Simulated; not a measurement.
Runs of the program on AlSn. It takes space group P-6m2 (No. 187, hexagonal). Conventional cell: a = 4.198 Å, b = 4.198 Å, c = 3.307 Å, α = 90.00°, β = 90.00°, γ = 120.00°. Around Sn (site symmetry -6m2) lie 6 Al at 2.93 Å and 2 Sn at 3.31 Å. Around Al (site symmetry -6m2) lie 6 Sn at 2.93 Å and 2 Al at 3.31 Å. The cell comes from a database or a generator and needn't be the stable form of this composition.

| task | level | cell | k mesh | points for each segment of the path | gap on the mesh (eV) | pressure (GPa) | relaxed volume (Å³/atom) |
| --- | --- | --- | --- | --- | --- | --- | --- |
| band structure | LDA | as given | 7 × 7 × 8 | 14 | none | -3.0 | - |
| relaxation of cell and atoms | RPBE+D3(BJ) | relaxed | 7 × 7 × 8 | - | none | 0.0 | 20.31 |
| relaxation of cell and atoms | PBEsol+D4 | relaxed | 7 × 7 × 8 | - | none | 0.0 | 23.80 |
| relaxation of cell and atoms | BLYP+D4 | relaxed | 7 × 7 × 8 | - | none | 0.0 | (b) |
| relaxation of cell and atoms | RPBE+D4 | relaxed | 7 × 7 × 8 | - | none | 0.0 | (a) |
| phonons | LDA | as given | 5 × 5 × 6 | - | none | - | - |

Alike in all rows: potentials or basis built-in PAW; no spin polarisation; cutoff (eV) 420; smearing fermi-dirac 0.05 eV.

Problem. Estimate the missing entries.

Solution. (a) 24.03; (b) 25.00.

Caveats: the PAW data sets come from PBE, with cores solved anew for the run's functional, which leaves a small shift of forces and pressure; the plane-wave basis is chosen anew once the cell has moved, so the energies of steps on either side of that aren't comparable (some runs); pairwise dispersion overbinds metals, which lowers pressure and volume (some runs); spin-orbit coupling is left out, which moves the levels of the heavy elements (some runs); the volume moved by over 15 % (some runs).

A k mesh can miss the band edges, and the runs leave out spin-orbit coupling on Sn.

A gap of «none» marks a metal or a gap under the smearing width.

Runs at the PBE level aren't shown here.

Wall-clock times: LDA band structure (2 atoms), 6 s; LDA phonon run, 6.9 s; RPBE+D4 cell relaxation (2 atoms), 7 s; BLYP+D4 cell relaxation (2 atoms), 7.9 s; PBEsol+D4 cell relaxation (2 atoms), 8.2 s; RPBE+D3(BJ) cell relaxation (2 atoms), 9.3 s. They ran on 2 threads of Arm Neoverse V1 or Arm Neoverse V2. Launch command: `dft run input.yaml --threads 2 --pin off --max-ram 5632MiB --backend cpu --events-out ev --progress --plain --runs-dir out`. The times give a sense of scale, and aren't a controlled comparison. The hosts were shared, so the times are rough. The program was a development build.
